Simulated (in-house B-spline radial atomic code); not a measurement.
**Pu⁴⁴⁺: Hartree-Fock with and without relativity**

How do the shells of Pu⁴⁴⁺ move when the Schrödinger Hamiltonian gives way to Dirac's?

The numbers are computed with in-house B-spline radial atomic code version 1 (Hartree-Fock averaged over the configuration, non-relativistic (point nucleus) and Dirac-Coulomb (finite nucleus); spherical all-electron atom at the radial basis limit), except any that are marked as measured or tabulated.

### 1 The system

- element: plutonium (Z = 94)
- charge: +44
- electrons: 50
- configuration: [Kr] 4d10 4f4
- nucleus: point (non-relativistic run); Fermi, rms radius 5.895 fm (Dirac runs)

Outer shells as boxes (Hund's rule):

[Kr] 4d10 4f4
```
[Kr] core
4d [↑↓][↑↓][↑↓][↑↓][↑↓]
4f [↑ ][↑ ][↑ ][↑ ][  ][  ][  ]
```

The boxes draw the filling by Hund's rule, which heavy ions in jj coupling don't follow; these runs average over all states of the configuration.

### 2 Non-relativistic run

Input settings:

```ini
Z = 94
electrons = 50.0
configuration = [Kr] 4d10 4f4
hamiltonian = nr
method = hf
spin_polarised = False
```

### 3 Dirac-Coulomb run

Input settings:

```ini
Z = 94
electrons = 50.0
configuration = [Kr] 4d10 4f4
hamiltonian = dirac
method = hf
spin_polarised = False
nucleus = fermi
rms_radius = 5.8948
mass_number = 244
atomic_mass = 244.064204401
speed_of_light = 137.035999084
```

### 4 Dirac-Coulomb run in the lowest jj configuration, 1s2 2s2 2p6 3s2 3p6 3d10 4s2 4p6 4d10 4f-4

In configurations, a minus sign after the shell means j = l − 1/2 and a plus sign j = l + 1/2; the count of electrons follows.

Changes to the settings of step 3:

```diff
@@ -2,3 +2,3 @@
 electrons = 50.0
-configuration = [Kr] 4d10 4f4
+configuration = 1s2 2s2 2p6 3s2 3p6 3d10 4s2 4p6 4d10 4f-4
 hamiltonian = dirac
```

How much does each shell's level and mean radius change with the Dirac Hamiltonian, and the total energy?

**Answer**, as computed:

Levels and radii; the Dirac values are averaged over j with the occupations as weights.

| shell | ε non-rel. (eV) | ε Dirac (eV) | <r> non-rel. (bohr) | <r> Dirac (bohr) | change of <r> (%) |
| --- | --- | --- | --- | --- | --- |
| 1s | -107623.0 | -124591.7 | 0.01608 | 0.01323 | -17.77 |
| 2s | -20473.3 | -25192.1 | 0.06723 | 0.05467 | -18.68 |
| 2p | -19861.8 | -21508.1 | 0.05673 | 0.05116 | -9.81 |
| 3s | -6621.80 | -7873.13 | 0.1657 | 0.1417 | -14.49 |
| 3p | -6325.58 | -6820.59 | 0.1571 | 0.1451 | -7.61 |
| 3d | -5782.84 | -5774.21 | 0.1360 | 0.1335 | -1.85 |
| 4s | -2896.13 | -3296.54 | 0.3343 | 0.2960 | -11.47 |
| 4p | -2755.45 | -2920.51 | 0.3311 | 0.3118 | -5.84 |
| 4d | -2497.75 | -2508.86 | 0.3208 | 0.3167 | -1.27 |
| 4f | -2182.61 | -2156.36 | 0.2932 | 0.2952 | +0.69 |

What this shows: The Dirac run lies -2638.07 hartree (-10 %) from the non-relativistic one; the finite nucleus has a part in that. The first-order mass-velocity and Darwin terms of the non-relativistic run add up to -2005.86 hartree, 76 % of it. Averaged over j, the 2s shell contracts most (-18.68 %), while 4f expands by 0.69 %, being screened better by the contracted inner s and p shells. Spin-orbit coupling splits the 4f level by 16.859 eV and the 2p level by 4266.54 eV. The lowest jj configuration lies 43.663 eV below the average over the whole configuration. Breit terms add 38.9 hartree and QED terms 28.1 hartree.

Cost: 3 timed runs behind this needed 0.07 to 0.83 s of wall time each, on one thread (processor not recorded).
